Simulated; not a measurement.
**AsH+ (quartet): correlated methods under varied settings at distance As1–H2 = 4.413 Å**

What do other methods and options give for AsH+ (quartet) at this geometry, and how long do they take?

The runs use an electronic-structure code, Gaussian basis; the settings change from run to run.

26 further runs of the same task are left out: 1 for a mislabelled method, 21 that didn't finish, 4 set aside as unsound or not needed.

### 1 The geometry

The geometry derives from a PBE0/def2-TZVP stationary point (not a proven minimum). One bond is set to the value named and the two fragments are kept rigid. No spin-orbit coupling is included. The filled d shell of As may be among the frozen orbitals whatever the setting's name suggests; the logs give the count.

2 atoms, charge 1, spin multiplicity 4.

Atoms are counted from 1 here; the program's logs count them from 0.

No contacts short enough for the rule that draws bonds.

### 2 CCSDT(Q)/B on UHF/cc-pVDZ

File in.yaml:

```yaml
crystal:
  periodic: [false, false, false]
  atoms:
    - {symbol: As, position_ang: [0.000000, 0.000000, 0.000000]}
    - {symbol: H, position_ang: [0.000000, 0.000000, 4.413000]}
basis:
  gaussian: {orbitals: cc-pVDZ}
total_charge: 1
magnetization: {spin_polarized: true, initial_magnetization: 3}
correlation: {method: ccsdt_q_b, electrons: outside_noble_gas}
scf: {lower_state_search: off}
output: {forces: true}
```

Launch:

```sh
dft run in.yaml --threads 1 --pin off --events-out ev --progress --plain --max-ram 2393MiB
```

Log, cut to the lines that bear on the results:

```text
Functional definition: HF
  name "HF"
  cite "Fock, Z. Phys. 61, 126 (1930) doi:10.1007/BF01340294"
  parent pbe
[...]
552 factors; integrals over basis functions are off by at most 1.1e-7 eV
[...]
mean field -60798.90936915 eV, -2234.3187083355 hartree, gradient 2.8e-10 eV, S^2 3.758148; 1 other end points of the search recorded, 0 dependent functions left out
14 core orbitals not correlated: weight in the atoms' cores, before any rotation towards them, 1.000 or more for the frozen orbitals, at most 0.000 for the correlated occupied ones
reference -60798.90936915 eV, -2234.3187083355 hartree; 4, 1 occupied and 14, 17 virtual orbitals, 552 factors
second order -1.16176348 eV of doubles, -0.00000000 eV of singles
cycle   1  -1.47920491 eV  change   -3.2e-1 eV  update   4.8e-2
[...]
cycle   3  -1.64299746 eV  change    3.1e-9 eV  update   1.1e-9
perturbative correction -0.00063252 eV, -0.0000232446 hartree
[...]
Total energy: -60800.55299914 eV, -2234.3791106233 hartree
Atom 0 at     0.000000     0.000000     0.000000 Å, force    -0.000000     0.000000     0.012622 eV/Å
Atom 1 at     0.000000     0.000000     4.413000 Å, force     0.000000    -0.000000    -0.012622 eV/Å
Dipole moment:    -0.000000     0.000000    -0.118219 e Å
Checks for a lower state left out: starts, cluster_reference, orbital_swaps, neighbouring_geometries, increment
```

Wall time 7 s (1 thread of Intel Xeon 6975P-C, shared host).

From the report: ⟨S²⟩ of the determinant 3.758 (pure quartet: 3.75); correlation -1.6436 eV; T1 0.006; largest double amplitude 0.10.

### 3 HF/cc-pVTZ

File in.yaml:

```yaml
crystal:
  periodic: [false, false, false]
  atoms:
    - {symbol: As, position_ang: [0.000000, 0.000000, 0.000000]}
    - {symbol: H, position_ang: [0.000000, 0.000000, 4.413000]}
basis:
  gaussian: {orbitals: cc-pVTZ, fitting: {mean_field: def2-universal-jkfit}}
total_charge: 1
magnetization: {spin_polarized: true, initial_magnetization: 3}
hamiltonian: {xc: hf}
output: {forces: true, orbitals: {seedname: orbitals}}
```

Same command.

Log, cut to the lines that bear on the results:

```text
Functional definition: HF
  name "HF"
  cite "Fock, Z. Phys. 61, 126 (1930) doi:10.1007/BF01340294"
  parent pbe
[...]
284 factors; integrals over basis functions are off by at most 1.7e0 eV
[...]
mean field -60800.85698015 eV, -2234.3902817193 hartree, gradient 9.5e-6 eV, S^2 3.759560; 4 other end points of the search recorded, 0 dependent functions left out
[...]
reference -60800.85698015 eV, -2234.3902817193 hartree; 18, 15 occupied and 39, 42 virtual orbitals, 284 factors
Total energy: -60800.85698015 eV, -2234.3902817193 hartree
Atom 0 at     0.000000     0.000000     0.000000 Å, force     0.000000     0.000000     0.015618 eV/Å
Atom 1 at     0.000000     0.000000     4.413000 Å, force    -0.000000    -0.000000    -0.015618 eV/Å
Dipole moment:    -0.000000    -0.000000    -0.105734 e Å
```

Wall time 1 s (1 thread of Intel Xeon 6975P-C, shared host).

From the report: ⟨S²⟩ of the determinant 3.760 (pure quartet: 3.75).

### 4 BCCD on ROHF/x2c-TZVPPall

File in.yaml:

```yaml
crystal:
  periodic: [false, false, false]
  atoms:
    - {symbol: As, position_ang: [0.000000, 0.000000, 0.000000]}
    - {symbol: H, position_ang: [0.000000, 0.000000, 4.413000]}
basis:
  gaussian: {orbitals: x2c-TZVPPall}
total_charge: 1
magnetization: {spin_polarized: false, initial_magnetization: 3}
correlation: {method: bccd, electrons: outside_noble_gas}
```

Launched as before.

Log, cut to the lines that bear on the results:

```text
Functional definition: HF
  name "HF"
  cite "Fock, Z. Phys. 61, 126 (1930) doi:10.1007/BF01340294"
  parent pbe
[...]
385 factors; integrals over basis functions are off by at most 3.0e-4 eV
[...]
mean field -61475.21307689 eV, -2259.1724111797 hartree, gradient 2.2e-6 eV, S^2 3.750000; 8 other end points of the search recorded, 0 dependent functions left out
[...]
determinant -61475.21307689 eV, -2259.1724111797 hartree, with singles and doubles -61477.18729813 eV, -2259.2449624720 hartree
determinant -61475.20744167 eV, -2259.1722040892 hartree, with singles and doubles -61477.18167807 eV, -2259.2447559385 hartree
determinant -61475.21307689 eV, -2259.1724111797 hartree, with singles and doubles -61477.15663676 eV, -2259.2438356877 hartree
determinant -61475.20744167 eV, -2259.1722040892 hartree, with singles and doubles -61477.15110205 eV, -2259.2436322906 hartree
14 core orbitals not correlated: weight in the atoms' cores, before any rotation towards them, 1.000 or more for the frozen orbitals, at most 0.000 for the correlated occupied ones
reference -61475.21307689 eV, -2259.1724111797 hartree; 4, 1 occupied and 44, 47 virtual orbitals, 385 factors
second order -1.47534364 eV of doubles, -0.06537014 eV of singles
cycle   1  -1.94549056 eV  change   -1.9e-3 eV  update   9.1e-4
[...]
cycle   5  -1.94491622 eV  change    7.5e-7 eV  update   3.7e-6
Total energy: -61477.15799311 eV, -2259.2438855323 hartree
Relativity: scalar
```

Wall time 3.2 s (1 thread of Intel Xeon 6975P-C, shared host).

From the report: correlation -1.9449 eV; largest double amplitude 0.09.

### 5 CCSD(T)/def2-SVPD

File in.yaml:

```yaml
crystal:
  periodic: [false, false, false]
  atoms:
    - {symbol: As, position_ang: [0.000000, 0.000000, 0.000000]}
    - {symbol: H, position_ang: [0.000000, 0.000000, 4.413000]}
basis:
  gaussian: {orbitals: def2-SVPD}
total_charge: 1
magnetization: {spin_polarized: false, initial_magnetization: 3}
hamiltonian: {xc: {name: PBE}}
correlation: {method: ccsd_t, electrons: outside_noble_gas}
output: {forces: true}
```

Same command.

Log, cut to the lines that bear on the results:

```text
Functional definition: PBE
  name "PBE"
  cite "Perdew, Burke & Ernzerhof, Phys. Rev. Lett. 77, 3865 (1996) doi:10.1103/PhysRevLett.77.3865"
  parent pbe
[...]
441 factors; integrals over basis functions are off by at most 8.1e-4 eV
[...]
mean field -60826.87239223 eV, -2235.3463304797 hartree, gradient 6.5e-9 eV, S^2 3.750000; 9 other end points of the search recorded, 0 dependent functions left out
[...]
14 core orbitals not correlated: weight in the atoms' cores, before any rotation towards them, 1.000 or more for the frozen orbitals, at most 0.000 for the correlated occupied ones
reference -60790.79897928 eV, -2234.0206570050 hartree; 4, 1 occupied and 28, 31 virtual orbitals, 441 factors
second order -1.42058827 eV of doubles, -0.65678260 eV of singles
cycle   1  -2.12537033 eV  change   -5.9e-1 eV  update   1.1e-1
[...]
cycle  23  -2.76008226 eV  change   -2.8e-9 eV  update   1.4e-9
perturbative correction -0.02116516 eV, -0.0007778053 hartree
WARN: these amplitudes may be one of several solutions (largest doubles amplitude 0.11, level shift 5.53 eV)
[...]
Total energy: -60793.58022670 eV, -2234.1228659625 hartree
Atom 0 at     0.000000     0.000000     0.000000 Å, force     0.000000    -0.000000     0.031941 eV/Å
Atom 1 at     0.000000     0.000000     4.413000 Å, force     0.000000     0.000000    -0.031941 eV/Å
Dipole moment:    -0.000000    -0.000000    -0.113308 e Å
```

Wall time 9.5 s (1 thread of Intel Xeon 6975P-C, shared host).

From the report: correlation -2.7812 eV; T1 0.159; largest double amplitude 0.11. The orbitals are Kohn-Sham ones, so correlation energy and T1 don't compare with those on Hartree-Fock orbitals. The report flags that the cluster equations may have other roots.

### 6 CCSD on UHF/def2-SVPD

File in.yaml:

```yaml
crystal:
  periodic: [false, false, false]
  atoms:
    - {symbol: As, position_ang: [0.000000, 0.000000, 0.000000]}
    - {symbol: H, position_ang: [0.000000, 0.000000, 4.413000]}
basis:
  gaussian: {orbitals: def2-SVPD}
total_charge: 1
magnetization: {spin_polarized: true, initial_magnetization: 3}
correlation: {method: ccsd, electrons: outside_noble_gas}
```

The command is unchanged.

Log, cut to the lines that bear on the results:

```text
Functional definition: HF
  name "HF"
  cite "Fock, Z. Phys. 61, 126 (1930) doi:10.1007/BF01340294"
  parent pbe
[...]
441 factors; integrals over basis functions are off by at most 8.1e-4 eV
[...]
mean field -60792.12634354 eV, -2234.0694367419 hartree, gradient 6.2e-7 eV, S^2 3.759226; 7 other end points of the search recorded, 0 dependent functions left out
determinant -60792.12634354 eV, -2234.0694367419 hartree, with singles and doubles -60793.82149085 eV, -2234.1317322564 hartree
determinant -60792.11777576 eV, -2234.0691218818 hartree, with singles and doubles -60793.81279687 eV, -2234.1314127588 hartree
determinant -60792.12634354 eV, -2234.0694367419 hartree, with singles and doubles -60793.81393206 eV, -2234.1314544763 hartree
determinant -60792.11777576 eV, -2234.0691218818 hartree, with singles and doubles -60793.80551581 eV, -2234.1311451848 hartree
14 core orbitals not correlated: weight in the atoms' cores, before any rotation towards them, 1.000 or more for the frozen orbitals, at most 0.000 for the correlated occupied ones
reference -60792.12634354 eV, -2234.0694367419 hartree; 4, 1 occupied and 28, 31 virtual orbitals, 441 factors
second order -1.22261256 eV of doubles, -0.00000000 eV of singles
cycle   1  -1.68758731 eV  change    1.2e-6 eV  update   1.3e-6
Total energy: -60793.81393085 eV, -2234.1314544317 hartree
```

It took 2.2 s on 1 thread of Intel Xeon 6975P-C, shared host.

From the report: ⟨S²⟩ of the determinant 3.759 (pure quartet: 3.75); correlation -1.6876 eV; T1 0.007; largest double amplitude 0.10.

### 7 BCCD(T) on UHF/def2-SVP

File in.yaml:

```yaml
crystal:
  periodic: [false, false, false]
  atoms:
    - {symbol: As, position_ang: [0.000000, 0.000000, 0.000000]}
    - {symbol: H, position_ang: [0.000000, 0.000000, 4.413000]}
basis:
  gaussian: {orbitals: def2-SVP}
total_charge: 1
magnetization: {spin_polarized: true, initial_magnetization: 3}
correlation: {method: bccd_t, electrons: all}
accuracy: high
output: {forces: true}
```

Launched as before.

Log, cut to the lines that bear on the results:

```text
Functional definition: HF
  name "HF"
  cite "Fock, Z. Phys. 61, 126 (1930) doi:10.1007/BF01340294"
  parent pbe
[...]
527 factors; integrals over basis functions are off by at most 9.2e-9 eV
[...]
mean field -60792.10435664 eV, -2234.0686287383 hartree, gradient 1.9e-8 eV, S^2 3.758553; 7 other end points of the search recorded, 0 dependent functions left out
determinant -60792.10435664 eV, -2234.0686287383 hartree, with singles and doubles -60797.61404708 eV, -2234.2711061272 hartree
determinant -60792.09976194 eV, -2234.0684598861 hartree, with singles and doubles -60797.60926915 eV, -2234.2709305416 hartree
determinant -60792.10435664 eV, -2234.0686287383 hartree, with singles and doubles -60797.61389982 eV, -2234.2711007155 hartree
determinant -60792.09976194 eV, -2234.0684598861 hartree, with singles and doubles -60797.60912351 eV, -2234.2709251894 hartree
reference -60792.10435664 eV, -2234.0686287383 hartree; 18, 15 occupied and 19, 22 virtual orbitals, 527 factors
second order -5.42755990 eV of doubles, -0.00000000 eV of singles
cycle   1  -5.49575935 eV  change    1.4e-2 eV  update   3.6e-3
[...]
cycle  16  -5.49099106 eV  change   -3.7e-9 eV  update   3.2e-9
perturbative correction -0.15423932 eV, -0.0056681904 hartree
[...]
Total energy: -60797.74958702 eV, -2234.2760871283 hartree
Atom 0 at     0.000000     0.000000     0.000000 Å, force     0.000000    -0.000000     0.013815 eV/Å
Atom 1 at     0.000000     0.000000     4.413000 Å, force    -0.000000     0.000000    -0.013815 eV/Å
Dipole moment:     0.000000    -0.000000    -0.119021 e Å
```

Wall time 22 s (1 thread of Intel Xeon 6975P-C, shared host); peak memory 0.32 GiB.

From the report: ⟨S²⟩ of the determinant 3.759 (pure quartet: 3.75); correlation -5.6452 eV; largest double amplitude 0.10.

### 8 CCSD on ROHF/cc-pVTZ

File in.yaml:

```yaml
crystal:
  periodic: [false, false, false]
  atoms:
    - {symbol: As, position_ang: [0.000000, 0.000000, 0.000000]}
    - {symbol: H, position_ang: [0.000000, 0.000000, 4.413000]}
basis:
  gaussian: {orbitals: cc-pVTZ, point_charges: [{charge: -0.50, position_ang: [4.688, 0.146, -0.922]}]}
total_charge: 1
magnetization: {spin_polarized: false, initial_magnetization: 3}
correlation: {method: ccsd, electrons: outside_noble_gas}
```

The command is unchanged.

Log, cut to the lines that bear on the results:

```text
Functional definition: HF
  name "HF"
  cite "Fock, Z. Phys. 61, 126 (1930) doi:10.1007/BF01340294"
  parent pbe
[...]
349 factors; integrals over basis functions are off by at most 4.3e-4 eV
[...]
mean field -60802.29176869 eV, -2234.4430092258 hartree, gradient 1.4e-6 eV, S^2 3.750000; 13 other end points of the search recorded, 0 dependent functions left out
[...]
determinant -60802.29176869 eV, -2234.4430092258 hartree, with singles and doubles -60804.32226986 eV, -2234.5176287676 hartree
determinant -60802.22750187 eV, -2234.4406474637 hartree, with singles and doubles -60804.26274318 eV, -2234.5154412023 hartree
determinant -60802.22214262 eV, -2234.4404505151 hartree, with singles and doubles -60804.25751654 eV, -2234.5152491267 hartree
determinant -60802.29176869 eV, -2234.4430092258 hartree, with singles and doubles -60804.29297620 eV, -2234.5165522455 hartree
determinant -60802.22750187 eV, -2234.4406474637 hartree, with singles and doubles -60804.23304870 eV, -2234.5143499503 hartree
determinant -60802.22214262 eV, -2234.4404505151 hartree, with singles and doubles -60804.22789357 eV, -2234.5141605026 hartree
14 core orbitals not correlated: weight in the atoms' cores, before any rotation towards them, 1.000 or more for the frozen orbitals, at most 0.000 for the correlated occupied ones
reference -60802.29176869 eV, -2234.4430092258 hartree; 4, 1 occupied and 39, 42 virtual orbitals, 349 factors
second order -1.51041979 eV of doubles, -0.06832241 eV of singles
cycle   1  -2.00120828 eV  change   -7.7e-7 eV  update   6.3e-6
cycle   2  -2.00120862 eV  change   -3.4e-7 eV  update   6.0e-6
Total energy: -60804.29297731 eV, -2234.5165522861 hartree
```

Run time: 4.2 s. Hardware: 1 thread of Intel Xeon 6975P-C, shared host.

From the report: correlation -2.0012 eV; T1 0.017; largest double amplitude 0.09.

### 9 BCCD(T)/cc-pVTZ

File in.yaml:

```yaml
crystal:
  periodic: [false, false, false]
  atoms:
    - {symbol: As, position_ang: [0.000000, 0.000000, 0.000000]}
    - {symbol: H, position_ang: [0.000000, 0.000000, 4.413000]}
basis:
  gaussian: {orbitals: cc-pVTZ}
total_charge: 1
magnetization: {spin_polarized: false, initial_magnetization: 3}
hamiltonian: {xc: {name: PBE}}
correlation: {method: bccd_t, electrons: outside_noble_gas}
```

The command is unchanged.

Log, cut to the lines that bear on the results:

```text
Functional definition: PBE
  name "PBE"
  cite "Perdew, Burke & Ernzerhof, Phys. Rev. Lett. 77, 3865 (1996) doi:10.1103/PhysRevLett.77.3865"
  parent pbe
[...]
349 factors; integrals over basis functions are off by at most 4.3e-4 eV
[...]
mean field -60835.46882948 eV, -2235.6622437217 hartree, gradient 2.0e-9 eV, S^2 3.750000; 9 other end points of the search recorded, 0 dependent functions left out
[...]
14 core orbitals not correlated: weight in the atoms' cores, before any rotation towards them, 1.000 or more for the frozen orbitals, at most 0.000 for the correlated occupied ones
reference -60799.44904646 eV, -2234.3385411106 hartree; 4, 1 occupied and 39, 42 virtual orbitals, 349 factors
second order -1.70589756 eV of doubles, -0.68044988 eV of singles
cycle   1  -2.59360602 eV  change   -7.6e-1 eV  update   1.0e-1
[...]
cycle  14  -3.00559663 eV  change    4.2e-7 eV  update   5.9e-7
perturbative correction -0.04653438 eV, -0.0017101070 hartree
WARN: these amplitudes may be one of several solutions (largest doubles amplitude 0.10, level shift 5.40 eV)
Total energy: -60802.50117747 eV, -2234.4507048566 hartree
```

It took 8 s on 1 thread of Intel Xeon 6975P-C, shared host.

From the report: correlation -3.0521 eV; largest double amplitude 0.10. The report flags that the cluster equations may have other roots.

### 10 BCCD(T) on ROHF/def2-SVP

Changes to in.yaml since step 9:

```diff
@@ -6,6 +6,7 @@
 basis:
-  gaussian: {orbitals: cc-pVTZ}
+  gaussian: {orbitals: def2-SVP}
 total_charge: 1
 magnetization: {spin_polarized: false, initial_magnetization: 3}
-hamiltonian: {xc: {name: PBE}}
 correlation: {method: bccd_t, electrons: outside_noble_gas}
+scf: {lower_state_search: light}
+output: {forces: true}
```

The command is unchanged.

Log, cut to the lines that bear on the results:

```text
Functional definition: HF
  name "HF"
  cite "Fock, Z. Phys. 61, 126 (1930) doi:10.1007/BF01340294"
  parent pbe
[...]
368 factors; integrals over basis functions are off by at most 7.2e-5 eV
[...]
mean field -60791.99399853 eV, -2234.0645731525 hartree, gradient 5.3e-11 eV, S^2 3.750000; 7 other end points of the search recorded, 0 dependent functions left out
[...]
determinant -60791.99399853 eV, -2234.0645731525 hartree, with singles and doubles -60793.75914429 eV, -2234.1294410626 hartree
determinant -60791.98928094 eV, -2234.0643997843 hartree, with singles and doubles -60793.75430979 eV, -2234.1292633983 hartree
determinant -60791.99399853 eV, -2234.0645731525 hartree, with singles and doubles -60793.75200087 eV, -2234.1291785467 hartree
determinant -60791.98928094 eV, -2234.0643997843 hartree, with singles and doubles -60793.74721901 eV, -2234.1290028167 hartree
[...]
14 core orbitals not correlated: weight in the atoms' cores, before any rotation towards them, 1.000 or more for the frozen orbitals, at most 0.000 for the correlated occupied ones
reference -60791.99399853 eV, -2234.0645731525 hartree; 4, 1 occupied and 19, 22 virtual orbitals, 368 factors
second order -1.23010413 eV of doubles, -0.06359044 eV of singles
cycle   1  -1.75996389 eV  change   -2.0e-3 eV  update   9.0e-4
[...]
cycle   3  -1.75920475 eV  change    3.4e-9 eV  update   1.8e-9
perturbative correction -0.02206692 eV, -0.0008109445 hartree
[...]
Total energy: -60793.77527020 eV, -2234.1300336791 hartree
Atom 0 at     0.000000     0.000000     0.000000 Å, force    -0.000000     0.000000     0.012612 eV/Å
Atom 1 at     0.000000     0.000000     4.413000 Å, force     0.000000    -0.000000    -0.012612 eV/Å
Dipole moment:    -0.000000     0.000000    -0.119071 e Å
```

It took 2.9 s on 1 thread of Intel Xeon 6975P-C, shared host.

From the report: correlation -1.7813 eV; largest double amplitude 0.10.

### 11 The runs in one table

Where basis and cores are those of an earlier FCI/cc-pVTZ run (-60802.8051 eV), and the state is the same kind, the miss against it is given. † marks a result that the program doubts.

| level | correlated | functions | energy (eV) | from FCI (meV) | time |
| --- | --- | --- | --- | --- | --- |
| CCSDT(Q)/B on UHF/cc-pVDZ | outside noble gas | 32 | -60800.5530 |  | 7 s |
| HF/cc-pVTZ |  | 57 | -60800.8570 | 1948.1 | 1 s |
| BCCD on ROHF/x2c-TZVPPall | outside noble gas | 62 | -61477.1580 |  | 3.2 s |
| CCSD(T)/def2-SVPD (on PBE orbitals) † | outside noble gas | 46 | -60793.5802 |  | 9.5 s |
| CCSD on UHF/def2-SVPD | outside noble gas | 46 | -60793.8139 |  | 2.2 s |
| BCCD(T) on UHF/def2-SVP | all | 37 | -60797.7496 |  | 22 s |
| CCSD on ROHF/cc-pVTZ (beside a point charge) | outside noble gas | 57 | -60804.2930 |  | 4.2 s |
| BCCD(T)/cc-pVTZ (on PBE orbitals) † | outside noble gas | 57 | -60802.5012 | 303.9 | 8 s |
| BCCD(T) on ROHF/def2-SVP | outside noble gas | 37 | -60793.7753 |  | 2.9 s |

### 12 Results

| quantity | value |
| --- | --- |
| runs | 9 |
| quickest | HF/cc-pVTZ, 1 s |
| slowest | BCCD(T) on UHF/def2-SVP, 22 s |

**Reading.** Total energies in different bases, with other cores or another treatment of relativity can't be set against each other. BCCD(T) on UHF/def2-SVP took 21 times as long as HF/cc-pVTZ; the jobs differ in more than the method. Hartree-Fock, CASSCF and CASCI lack dynamic correlation by design. Cores frozen from Kohn-Sham orbitals shift the total energy.
